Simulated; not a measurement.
# BaMg2P2: structure types compared, part 3 of 4

2 trial structures of BaMg2P2 are relaxed, then compared.

DFT PBE, scalar-relativistic, plane waves, PAW. The steps go on from the part before.

### 7 Rough relaxation on the coarse mesh (candidate B)

A COD entry behind a cell of this session may itself be a prediction, so a difference from it is no test against experiment.

File input.yaml:

```yaml
crystal:
  lattice:
    - [-2.3502582823, 2.3502582823, 5.7014542529]
    - [2.3502582823, -2.3502582823, 5.7014542529]
    - [2.3502582823, 2.3502582823, -5.7014542529]
  atoms:
    - { symbol: Ba, position: [0.0, 0.0, 0.0] }
    - { symbol: Mg, position: [0.3711, 0.3711, 0.0] }
    - { symbol: Mg, position: [0.6289, 0.6289, 0.0] }
    - { symbol: P, position: [0.25, 0.75, 0.5] }
    - { symbol: P, position: [0.75, 0.25, 0.5] }
basis:
  ecutwfc: 420
kpoints:
  mp_grid: { grid: [6, 6, 6] }
hamiltonian:
  xc: pbe
scf:
  occupations: { method: gaussian, width: 0.1 }
  lower_state_search: "off"
output:
  forces: true
  stress: true
  eigenvalues: true
relax:
  adjacent_minimum: "off"
  f_tol: 0.04
  max_steps: 70
  cell: { stress_tol: 0.4 }
```

Launch:

```bash
> dft run input.yaml --threads 1 --pin off --max-ram 2560MiB --backend cpu --events-out ev --progress --plain --runs-dir out
```

The program printed:

```text
Warning: RAYON_NUM_THREADS=1 ignored (pool sized by the plan → 1); use --threads N
Engine: dft, aarch64-unknown-linux-gnu
Pseudopotentials: kind: paw
Pseudopotential: Ba, paw, valence charge 10, recommended cutoff 420 eV (normal), Ba.paw
Pseudopotential: Mg, paw, valence charge 10, recommended cutoff 420 eV (normal), Mg.paw
Pseudopotential: P, paw, valence charge 5, recommended cutoff 420 eV (normal), P.paw
Functional definition: PBE
  parameter kappa = 0.804
  parameter beta = 0.06672455060314922
  exchange = pbe_x(kappa = kappa, mu = beta*pi^2/3)
  correlation = pbe_c(beta = beta)
Crystal: 5 atoms, lattice volume = 125.973 Å³
Basis set: ecut = 420 eV, 2459 PW (Γ), exchange–correlation on 90×90×90 points (8 copies of the dense FFT grid, shifted against one another)
Bands: 25, of which v1, the nominal top of the filled ones, is band 20 counted from 1 (19 counted from 0)
Symmetry: 16 space group operations
Space group: I4/mmm (ITA 139), of the structure as read, at distance tolerance 5.0e-5 Å
k-points: 30 of 216
Non-local potential: Ba, projectors of the file, l = 0: 3, l = 1: 2, l = 2: 2, l = 3: 2
Non-local potential: Mg, projectors of the file, l = 0: 3, l = 1: 2, l = 2: 1
Non-local potential: P, projectors of the file, l = 0: 2, l = 1: 2, l = 2: 2
PAW form: soft (Blöchl's): semilocal exchange-correlation on the pseudo side does not see the compensation charge
PAW one-centre angular grid: Ba, 194 points (default); XC on 64 Gauss nodes
PAW one-centre angular grid: Mg, 110 points (default); XC on 64 Gauss nodes
PAW one-centre angular grid: P, 110 points (default); XC on 64 Gauss nodes
Initial density: superposition of atomic densities (neutral atoms: chi_scale 0, normalization atom), corrected by the library's trained network
Initial wavefunctions: pseudopotential atomic-orbital guess
Functional: x = pbe(κ = 0.804, μ = 0.2195149727645171), c = pbe(β = 0.06672455060314922)
SCF iter   1: F=—  HF=-11310.764885 eV  |F-HF|=—  |Δ(HF+E_count)|=         —  Δρ=2.31e-3  dr2=3.32e-2  ethr=1.77e-3  ⟨swp⟩=7.6  Hψ=4057  notcnv=0
preconditioner: auto → Kerker (q_TF=auto, 2.253 Å⁻¹)  [metal: Δε(μ)=0.043 eV  Ē_g=8.748 eV  σ=0.100 eV  W_gap=0.23  n_scr=32 (ndim 8)  ℏωp=15.5 eV  f_vac=0.000  D(μ)=3.35/eV (n_scr^D=30)]
SCF iter   2: F=—  HF=-11310.759300 eV  |F-HF|=—  |Δ(HF+E_count)|=   5.59e-3  Δρ=1.41e-3  dr2=1.23e-2  ethr=8.30e-5  ⟨swp⟩=2.0  Hψ=1139  notcnv=0
SCF iter   3: F=—  HF=-11310.756773 eV  |F-HF|=—  |Δ(HF+E_count)|=   2.53e-3  Δρ=5.04e-4  dr2=1.29e-3  ethr=3.06e-5  ⟨swp⟩=2.0  Hψ=932  notcnv=0
SCF iter   4: F=—  HF=-11310.756497 eV  |F-HF|=—  |Δ(HF+E_count)|=   2.76e-4  Δρ=1.88e-4  dr2=5.18e-5  ethr=3.21e-6  ⟨swp⟩=2.5  Hψ=1264  notcnv=0
SCF iter   5: F=—  HF=-11310.756464 eV  |F-HF|=—  |Δ(HF+E_count)|=   3.29e-5  Δρ=6.94e-5  dr2=1.04e-5  ethr=1.29e-7  ⟨swp⟩=2.1  Hψ=1321  notcnv=0
SCF iter   6: F=—  HF=-11310.756464 eV  |F-HF|=—  |Δ(HF+E_count)|=   2.16e-7  Δρ=1.55e-5  dr2=4.44e-7  ethr=2.60e-8  ⟨swp⟩=2.0  Hψ=972  notcnv=0
SCF iter   7: F=-11310.756464 eV  HF=-11310.756464 eV  |F-HF|=4.06e-9  |Δ(HF+E_count)|=   6.62e-8  Δρ=3.40e-6  dr2=1.91e-8  ethr=2.50e-10  ⟨swp⟩=10.5  Hψ=4378  notcnv=0
SCF 1 converged in 7 iterations: F = -11310.756464 eV  dr2 = 1.91e-8
relax step   1: F+E_penalty+E_count = -11310.75646366 eV  Δ(F+E_penalty+E_count) = +0.000e0 eV  max|allowed force component| = 9.345e-1 eV/Å  Δτ_max = 0.0000 Å  P = -2.044 GPa  Ω = 125.973 Å³  (7 SCF iters, dr2 threshold 1.00e-7 eV, accepted)
Crystal: 5 atoms, lattice volume = 123.595 Å³
Basis set: ecut = 420 eV, 2395 PW (Γ), exchange–correlation on 90×90×90 points (8 copies of the dense FFT grid, shifted against one another)
Initial density: handed on by an earlier stage of this run
Initial wavefunctions: those handed on with the density
iter 1 solved again at ethr=8.17e-4 eV; its pass at ethr=3.10e-3 eV (dr2=3.27e-1 eV) is discarded
SCF iter   1: F=—  HF=-11311.217253 eV  |F-HF|=—  |Δ(HF+E_count)|=         —  Δρ=8.99e-3  dr2=3.28e-1  ethr=8.17e-4  ⟨swp⟩=1.7  Hψ=5160  notcnv=0
preconditioner: auto → Kerker (q_TF=auto, 2.261 Å⁻¹)  [metal: Δε(μ)=0.049 eV  Ē_g=8.968 eV  σ=0.100 eV  W_gap=0.27  n_scr=30 (ndim 8)  ℏωp=15.7 eV  f_vac=0.000  D(μ)=3.37/eV (n_scr^D=30)]
SCF iter   2: F=—  HF=-11311.170258 eV  |F-HF|=—  |Δ(HF+E_count)|=   4.70e-2  Δρ=4.53e-3  dr2=8.42e-2  ethr=8.17e-4  ⟨swp⟩=1.9  Hψ=1002  notcnv=0
SCF iter   3: F=—  HF=-11311.154681 eV  |F-HF|=—  |Δ(HF+E_count)|=   1.56e-2  Δρ=1.07e-3  dr2=4.69e-3  ethr=2.10e-4  ⟨swp⟩=2.1  Hψ=1206  notcnv=0
SCF iter   4: F=—  HF=-11311.153650 eV  |F-HF|=—  |Δ(HF+E_count)|=   1.03e-3  Δρ=2.65e-4  dr2=1.06e-4  ethr=1.17e-5  ⟨swp⟩=2.2  Hψ=1418  notcnv=0
SCF iter   5: F=—  HF=-11311.153648 eV  |F-HF|=—  |Δ(HF+E_count)|=   2.07e-6  Δρ=6.91e-5  dr2=9.33e-6  ethr=2.65e-7  ⟨swp⟩=2.0  Hψ=1334  notcnv=0  defer=1
SCF iter   6: F=—  HF=-11311.153649 eV  |F-HF|=—  |Δ(HF+E_count)|=   4.12e-7  Δρ=2.71e-5  dr2=1.80e-6  ethr=2.33e-8  ⟨swp⟩=2.1  Hψ=1350  notcnv=0  defer=1
SCF iter   7: F=-11311.153648 eV  HF=-11311.153648 eV  |F-HF|=1.27e-7  |Δ(HF+E_count)|=   1.12e-7  Δρ=9.73e-6  dr2=2.23e-7  ethr=1.25e-9  ⟨swp⟩=10.1  Hψ=4782  notcnv=0
SCF 2 converged in 7 iterations: F = -11311.153648 eV  dr2 = 2.23e-7
relax step   2: F+E_penalty+E_count = -11311.15364830 eV  Δ(F+E_penalty+E_count) = -3.972e-1 eV  max|allowed force component| = 1.899e-1 eV/Å  Δτ_max = 0.1916 Å  P = -0.498 GPa  Ω = 123.595 Å³  energy of the carried Pulay correction = +1.100e-4 eV  (7 SCF iters, dr2 threshold 5.00e-7 eV, accepted)
Crystal: 5 atoms, lattice volume = 120.451 Å³
Basis set: ecut = 420 eV, 2357 PW (Γ), exchange–correlation on 90×90×90 points (8 copies of the dense FFT grid, shifted against one another)
iter 1 solved again at ethr=2.26e-4 eV; its pass at ethr=3.10e-3 eV (dr2=9.04e-2 eV) is discarded
SCF iter   1: F=—  HF=-11311.265217 eV  |F-HF|=—  |Δ(HF+E_count)|=         —  Δρ=4.61e-3  dr2=9.12e-2  ethr=2.26e-4  ⟨swp⟩=2.0  Hψ=5463  notcnv=0
preconditioner: auto → Kerker (q_TF=auto, 2.270 Å⁻¹)  [metal: Δε(μ)=0.059 eV  Ē_g=8.987 eV  σ=0.100 eV  W_gap=0.32  n_scr=30 (ndim 8)  ℏωp=15.9 eV  f_vac=0.000  D(μ)=3.81/eV (n_scr^D=30)]
SCF iter   2: F=—  HF=-11311.252752 eV  |F-HF|=—  |Δ(HF+E_count)|=   1.25e-2  Δρ=2.23e-3  dr2=2.09e-2  ethr=2.26e-4  ⟨swp⟩=1.4  Hψ=889  notcnv=0
SCF iter   3: F=—  HF=-11311.249501 eV  |F-HF|=—  |Δ(HF+E_count)|=   3.25e-3  Δρ=6.37e-4  dr2=1.13e-3  ethr=5.23e-5  ⟨swp⟩=2.0  Hψ=1034  notcnv=0
SCF iter   4: F=—  HF=-11311.249411 eV  |F-HF|=—  |Δ(HF+E_count)|=   9.06e-5  Δρ=1.72e-4  dr2=3.85e-5  ethr=2.81e-6  ⟨swp⟩=2.1  Hψ=1328  notcnv=0
SCF iter   5: F=—  HF=-11311.249393 eV  |F-HF|=—  |Δ(HF+E_count)|=   1.72e-5  Δρ=4.90e-5  dr2=5.26e-6  ethr=9.63e-8  ⟨swp⟩=2.2  Hψ=1390  notcnv=0
SCF iter   6: F=-11311.249394 eV  HF=-11311.249394 eV  |F-HF|=1.39e-8  |Δ(HF+E_count)|=   2.80e-7  Δρ=1.35e-5  dr2=2.85e-7  ethr=1.25e-9  ⟨swp⟩=8.7  Hψ=5457  notcnv=0
SCF 3 converged in 6 iterations: F = -11311.249394 eV  dr2 = 2.85e-7
relax step   3: F+E_penalty+E_count = -11311.24939378 eV  Δ(F+E_penalty+E_count) = -9.575e-2 eV  max|allowed force component| = 1.039e-1 eV/Å  Δτ_max = 0.0452 Å  P = +0.680 GPa  Ω = 120.451 Å³  energy of the carried Pulay correction = +2.587e-4 eV  (6 SCF iters, dr2 threshold 5.00e-7 eV, accepted)
Crystal: 5 atoms, lattice volume = 122.101 Å³
Basis set: ecut = 420 eV, 2389 PW (Γ), exchange–correlation on 90×90×90 points (8 copies of the dense FFT grid, shifted against one another)
iter 1 solved again at ethr=1.73e-4 eV; its pass at ethr=3.10e-3 eV (dr2=6.92e-2 eV) is discarded
SCF iter   1: F=—  HF=-11311.286682 eV  |F-HF|=—  |Δ(HF+E_count)|=         —  Δρ=3.93e-3  dr2=6.92e-2  ethr=1.73e-4  ⟨swp⟩=2.2  Hψ=5226  notcnv=0
preconditioner: auto → Kerker (q_TF=auto, 2.265 Å⁻¹)  [metal: Δε(μ)=0.060 eV  Ē_g=8.962 eV  σ=0.100 eV  W_gap=0.31  n_scr=30 (ndim 8)  ℏωp=15.8 eV  f_vac=0.000  D(μ)=2.69/eV (n_scr^D=14)]
SCF iter   2: F=—  HF=-11311.276069 eV  |F-HF|=—  |Δ(HF+E_count)|=   1.06e-2  Δρ=1.94e-3  dr2=1.83e-2  ethr=1.73e-4  ⟨swp⟩=1.2  Hψ=784  notcnv=0
SCF iter   3: F=—  HF=-11311.272669 eV  |F-HF|=—  |Δ(HF+E_count)|=   3.40e-3  Δρ=4.75e-4  dr2=4.64e-4  ethr=4.58e-5  ⟨swp⟩=2.0  Hψ=1243  notcnv=0
SCF iter   4: F=—  HF=-11311.272568 eV  |F-HF|=—  |Δ(HF+E_count)|=   1.01e-4  Δρ=1.63e-4  dr2=1.40e-4  ethr=1.16e-6  ⟨swp⟩=2.2  Hψ=1362  notcnv=0
SCF iter   5: F=—  HF=-11311.272543 eV  |F-HF|=—  |Δ(HF+E_count)|=   2.56e-5  Δρ=5.17e-5  dr2=5.44e-6  ethr=3.49e-7  ⟨swp⟩=2.1  Hψ=1193  notcnv=0
SCF iter   6: F=-11311.272543 eV  HF=-11311.272543 eV  |F-HF|=1.15e-7  |Δ(HF+E_count)|=   3.01e-8  Δρ=1.42e-5  dr2=4.80e-7  ethr=1.25e-9  ⟨swp⟩=8.6  Hψ=5430  notcnv=0
SCF 4 converged in 6 iterations: F = -11311.272543 eV  dr2 = 4.80e-7
relax step   4: F+E_penalty+E_count = -11311.27254281 eV  Δ(F+E_penalty+E_count) = -2.315e-2 eV  max|allowed force component| = 9.550e-2 eV/Å  Δτ_max = 0.0442 Å  P = +0.223 GPa  Ω = 122.101 Å³  energy of the carried Pulay correction = +1.802e-4 eV  (6 SCF iters, dr2 threshold 5.00e-7 eV, accepted)
Crystal: 5 atoms, lattice volume = 123.696 Å³
Basis set: ecut = 420 eV, 2437 PW (Γ), exchange–correlation on 90×90×90 points (8 copies of the dense FFT grid, shifted against one another)
iter 1 solved again at ethr=1.30e-4 eV; its pass at ethr=3.10e-3 eV (dr2=5.20e-2 eV) is discarded
SCF iter   1: F=—  HF=-11311.284072 eV  |F-HF|=—  |Δ(HF+E_count)|=         —  Δρ=3.54e-3  dr2=5.20e-2  ethr=1.30e-4  ⟨swp⟩=2.3  Hψ=5300  notcnv=0
preconditioner: auto → Kerker (q_TF=auto, 2.260 Å⁻¹)  [metal: Δε(μ)=0.006 eV  Ē_g=8.944 eV  σ=0.100 eV  W_gap=0.03  n_scr=22 (ndim 8)  ℏωp=15.7 eV  f_vac=0.000  D(μ)=2.72/eV (n_scr^D=14)]
SCF iter   2: F=—  HF=-11311.276203 eV  |F-HF|=—  |Δ(HF+E_count)|=   7.87e-3  Δρ=1.78e-3  dr2=1.37e-2  ethr=1.30e-4  ⟨swp⟩=1.4  Hψ=821  notcnv=0
SCF iter   3: F=—  HF=-11311.273759 eV  |F-HF|=—  |Δ(HF+E_count)|=   2.44e-3  Δρ=4.27e-4  dr2=4.80e-4  ethr=3.44e-5  ⟨swp⟩=2.0  Hψ=1184  notcnv=0
SCF iter   4: F=—  HF=-11311.273656 eV  |F-HF|=—  |Δ(HF+E_count)|=   1.02e-4  Δρ=1.18e-4  dr2=4.31e-5  ethr=1.20e-6  ⟨swp⟩=2.1  Hψ=1342  notcnv=0
SCF iter   5: F=—  HF=-11311.273648 eV  |F-HF|=—  |Δ(HF+E_count)|=   8.62e-6  Δρ=4.22e-5  dr2=3.26e-6  ethr=1.08e-7  ⟨swp⟩=2.0  Hψ=1296  notcnv=0
SCF iter   6: F=-11311.273648 eV  HF=-11311.273648 eV  |F-HF|=6.59e-8  |Δ(HF+E_count)|=   2.94e-8  Δρ=1.13e-5  dr2=2.87e-7  ethr=1.25e-9  ⟨swp⟩=10.3  Hψ=5152  notcnv=0
SCF 5 converged in 6 iterations: F = -11311.273648 eV  dr2 = 2.87e-7
relax step   5: F+E_penalty+E_count = -11311.27364775 eV  Δ(F+E_penalty+E_count) = -1.105e-3 eV  max|allowed force component| = 4.776e-2 eV/Å  Δτ_max = 0.0635 Å  P = -0.164 GPa  Ω = 123.696 Å³  energy of the carried Pulay correction = +1.053e-4 eV  (6 SCF iters, dr2 threshold 5.00e-7 eV, accepted)
Crystal: 5 atoms, lattice volume = 123.295 Å³
Basis set: ecut = 420 eV, 2429 PW (Γ), exchange–correlation on 90×90×90 points (8 copies of the dense FFT grid, shifted against one another)
iter 1 solved again at ethr=2.74e-5 eV; its pass at ethr=3.10e-3 eV (dr2=1.09e-2 eV) is discarded
SCF iter   1: F=—  HF=-11311.280442 eV  |F-HF|=—  |Δ(HF+E_count)|=         —  Δρ=1.61e-3  dr2=1.07e-2  ethr=2.74e-5  ⟨swp⟩=2.9  Hψ=5036  notcnv=0
preconditioner: auto → Kerker (q_TF=auto, 2.262 Å⁻¹)  [metal: Δε(μ)=0.100 eV  Ē_g=8.910 eV  σ=0.100 eV  W_gap=0.50  n_scr=30 (ndim 8)  ℏωp=15.7 eV  f_vac=0.000  D(μ)=2.88/eV (n_scr^D=14)]
SCF iter   2: F=—  HF=-11311.278900 eV  |F-HF|=—  |Δ(HF+E_count)|=   1.54e-3  Δρ=8.69e-4  dr2=3.33e-3  ethr=2.66e-5  ⟨swp⟩=1.0  Hψ=750  notcnv=0
SCF iter   3: F=—  HF=-11311.278448 eV  |F-HF|=—  |Δ(HF+E_count)|=   4.52e-4  Δρ=2.63e-4  dr2=1.46e-4  ethr=8.32e-6  ⟨swp⟩=2.0  Hψ=954  notcnv=0
SCF iter   4: F=—  HF=-11311.278470 eV  |F-HF|=—  |Δ(HF+E_count)|=   2.27e-5  Δρ=2.05e-4  dr2=1.41e-4  ethr=3.64e-7  ⟨swp⟩=2.0  Hψ=1331  notcnv=0
SCF iter   5: F=—  HF=-11311.278442 eV  |F-HF|=—  |Δ(HF+E_count)|=   2.87e-5  Δρ=8.14e-5  dr2=2.19e-5  ethr=3.52e-7  ⟨swp⟩=2.1  Hψ=1082  notcnv=0
SCF iter   6: F=—  HF=-11311.278437 eV  |F-HF|=—  |Δ(HF+E_count)|=   4.62e-6  Δρ=2.31e-5  dr2=1.97e-6  ethr=5.49e-8  ⟨swp⟩=2.0  Hψ=1162  notcnv=0
SCF iter   7: F=-11311.278437 eV  HF=-11311.278437 eV  |F-HF|=2.05e-8  |Δ(HF+E_count)|=   3.31e-7  Δρ=3.37e-6  dr2=3.85e-8  ethr=1.25e-9  ⟨swp⟩=8.8  Hψ=4953  notcnv=0
SCF 6 converged in 7 iterations: F = -11311.278437 eV  dr2 = 3.85e-8
relax step   6: F+E_penalty+E_count = -11311.27843663 eV  Δ(F+E_penalty+E_count) = -4.789e-3 eV  max|allowed force component| = 1.777e-2 eV/Å  Δτ_max = 0.0264 Å  P = -0.049 GPa  Ω = 123.295 Å³  energy of the carried Pulay correction = +1.240e-4 eV  (7 SCF iters, dr2 threshold 5.00e-7 eV, accepted)
Initial wavefunctions: pseudopotential atomic-orbital guess (no wavefunctions were taken with the density)
iter 1 solved again at ethr=3.24e-7 eV; its pass at ethr=3.10e-3 eV (dr2=1.30e-4 eV) is discarded
SCF iter   1: F=—  HF=-11311.279009 eV  |F-HF|=—  |Δ(HF+E_count)|=         —  Δρ=6.93e-5  dr2=4.55e-7  ethr=3.24e-7  ⟨swp⟩=3.4  Hψ=6081  notcnv=0
preconditioner: auto → Kerker (q_TF=auto, 2.262 Å⁻¹)  [metal: Δε(μ)=0.065 eV  Ē_g=8.921 eV  σ=0.100 eV  W_gap=0.33  n_scr=30 (ndim 8)  ℏωp=15.7 eV  f_vac=0.000  D(μ)=2.65/eV (n_scr^D=14)]
SCF iter   2: F=—  HF=-11311.279040 eV  |F-HF|=—  |Δ(HF+E_count)|=   3.06e-5  Δρ=3.65e-5  dr2=1.34e-7  ethr=1.14e-9  ⟨swp⟩=3.0  Hψ=1340  notcnv=0
SCF iter   3: F=-11311.279045 eV  HF=-11311.279045 eV  |F-HF|=7.40e-10  |Δ(HF+E_count)|=   4.94e-6  Δρ=1.40e-6  dr2=2.70e-9  ethr=8.00e-12  ⟨swp⟩=8.1  Hψ=4767  notcnv=0
SCF 7 converged in 3 iterations: F = -11311.279045 eV  dr2 = 2.70e-9
relax step   7: F+E_penalty+E_count = -11311.27904473 eV  Δ(F+E_penalty+E_count) = -6.081e-4 eV  max|allowed force component| = 1.794e-2 eV/Å  Δτ_max = 0.0000 Å  P = -0.037 GPa  Ω = 123.295 Å³  stress off target by 1.28e-1 GPa  SCF on the basis re-selected at this cell (its energy is not comparable with the rows above)  (3 SCF iters)
basis re-selected at this cell: Δ(F+E_penalty+E_count) = -6.081e-4 eV, ΔP = +0.012 GPa vs the last step (what re-selecting the basis moved, of the pressure what is left beyond the Pulay correction that the steps carried, after the strain that the cell walked since its last selection, with what the two solves' SCF thresholds leave and, on support functions, any second-order correction that the steps lacked; it is no measure of the basis error at this ecutwfc). This SCF's stress stands 1.28e-1 GPa from its target on what of the cell is left free (relax.cell.stress_tol is 4.00e-1 GPa) and its largest allowed force component is 1.79e-2 eV/Å (relax.f_tol is 4.00e-2 eV/Å): within both
SCF converged after 3 iterations
Free energy (F): -11311.279045 eV
Harris-Foulkes:  -11311.279045 eV  (|F-HF|=7.40e-10)
Internal energy: -11311.265792 eV  (E = F + TS)
E sigma→0 (E₀):  -11311.272418 eV
Entropy (-TS):   -0.013253 eV (-2.651 meV/atom)
Fermi energy:    7.112284 eV
--- Per-component energies (eV) ---
  E_band       = -722.894820
  E_kinetic    = 458.013040
  E_local      = -3822.821340  (includes V_loc(G=0)·N_el)
  E_nonlocal   = 315.801046
  E_hartree    = 1381.988874
  E_xc         = -348.584443
  E_vxc        = -331.439124  (∫ρ·V_xc dr)
  E_paw        = -6949.066873  (= ΣΔE_a)
  E_vpaw       = -106.427552  (= ΣTr[D̂ρ^β])
  E_aug_tail   = -0.000003  (compensation charges beyond the density's cutoff)
  E_ewald      = -2346.596093
  E_smearing   = -0.013253  (= −TS)
  E_closure    = 0.000000  (closes the sum)
  Σ components = -11311.279045   (vs F -11311.279045, Δ=0.00e0)
--- Forces (eV/Å), atoms counted from 1 ---
  atom   1  Ba    -0.00000000    -0.00000000     0.00000000
  atom   2  Mg     0.00000000     0.00000000    -0.01794128
  atom   3  Mg     0.00000000     0.00000000     0.01794128
  atom   4  P      0.00000000     0.00000000     0.00000000
  atom   5  P      0.00000000     0.00000000     0.00000000
  max |Σ_I F_I| component: 1.39e-17 eV/Å
--- Stress (GPa, compression-positive) ---
        0.008914       0.000000       0.000000
        0.000000       0.008914       0.000000
        0.000000      -0.000000      -0.127880
  P = ⅓ Tr σ = -0.0367 GPa (-0.367 kbar)
--- Band table (eV; the first three rows and the last of 30) ---
  k-point 0: bands = ["-68.4206", "-68.4201", "-35.2114", "-35.2023", "-35.1593", "-35.1593", "-35.1591", "-35.1591", "-20.6111", "-5.9261", "-5.8034", "-5.8034", "-3.5681", "-1.2960", "3.6045", "3.6045", "4.7448", "5.4540", "5.6542", "7.1365", "7.1365", "8.8476", "9.6234", "9.9480", "10.5079"]
  k-point 1: bands = ["-68.4206", "-68.4201", "-35.2113", "-35.2023", "-35.1594", "-35.1594", "-35.1591", "-35.1591", "-20.6087", "-5.9239", "-5.8666", "-5.8325", "-3.2747", "-1.6383", "3.2561", "4.4801", "5.0268", "5.1031", "5.3894", "6.2382", "7.3539", "9.0600", "9.3672", "10.2137", "10.8736"]
  k-point 2: bands = ["-68.4206", "-68.4201", "-35.2112", "-35.2024", "-35.1600", "-35.1595", "-35.1591", "-35.1586", "-20.6040", "-5.9612", "-5.9211", "-5.8900", "-2.5921", "-2.1580", "2.9011", "3.0534", "5.1875", "5.3255", "6.3757", "6.4739", "7.7237", "8.8665", "10.5968", "10.9318", "11.5475"]
  k-point 29: bands = ["-68.4206", "-68.4201", "-35.2109", "-35.2028", "-35.1601", "-35.1601", "-35.1584", "-35.1584", "-20.6095", "-6.1880", "-5.8163", "-5.8163", "-2.9524", "-1.3760", "2.8601", "3.8790", "3.8790", "6.5845", "7.0253", "7.1199", "7.1199", "9.3728", "9.6627", "9.6627", "9.7404"]
--- Relaxed structure (6 steps of the walk, 6 accepted, 1 SCFs on fresh bases) ---
  F+E_penalty+E_count = -11311.27904473 eV   max|allowed force component| = 1.794e-2 eV/Å   (the final SCF, on the basis selected at the relaxed cell)
  cell:  # Å, volume = 123.2948 Å³
    - [-2.4640689760174532, 2.4640689760174532, 5.076672292992031]
    - [2.4640689760174532, -2.4640689760174532, 5.076672292992031]
    - [2.4640689760174532, 2.4640689760174532, -5.076672292992031]
  atoms:
    - { symbol: Ba, position: [-1.9472628830801376e-18, -1.9472628830801376e-18, 2.0332717091137336e-34] }
    - { symbol: Mg, position: [0.3432109682866829, 0.3432109682866829, -4.49876710026242e-35] }
    - { symbol: Mg, position: [0.656789031713317, 0.656789031713317, -5.544107986775116e-35] }
    - { symbol: P, position: [0.25000000000000006, 0.75, 0.5] }
    - { symbol: P, position: [0.75, 0.25000000000000006, 0.5] }
```

Wall time 34 s (1 thread of Arm Neoverse V2, shared host); peak memory 0.45 GiB.

Step by step:

| step | E - E(step 1) (eV/cell) | largest force component (eV/Å) | pressure (GPa) | volume (Å³) |
| --- | --- | --- | --- | --- |
| 1 | 0.0000 | 0.9345 | -2.04 | 125.97 |
| 2 | -0.3972 | 0.1899 | -0.50 | 123.59 |
| 3 | -0.4929 | 0.1039 | 0.68 | 120.45 |
| 4 | -0.5161 | 0.0955 | 0.22 | 122.10 |
| 5 | -0.5172 | 0.0478 | -0.16 | 123.70 |
| 6 | -0.5220 | 0.0178 | -0.05 | 123.29 |
| 7 | -0.5226 | 0.0179 | -0.04 | 123.29 |

Step 1 is the start. Step 7 repeats the geometry before it on a plane-wave basis chosen anew for that cell, so its energy need not be comparable with the rows above.

Lengths and angles in the start's conventional setting:

|  | before | after | change |
| --- | --- | --- | --- |
| a (Å) | 4.701 | 4.928 | +4.8 % |
| b (Å) | 4.701 | 4.928 | +4.8 % |
| c (Å) | 11.403 | 10.153 | -11.0 % |
| volume (Å³/atom) | 25.19 | 24.66 | -2.1 % |
| shortest distance (Å) | 2.726 | 2.640 | -3.2 % |
| space group (0.01 Å) | I4/mmm | I4/mmm | same |

The run keeps the 16 symmetry operations of the start, so it could not have lowered the symmetry.

[end of part 3 of 4]
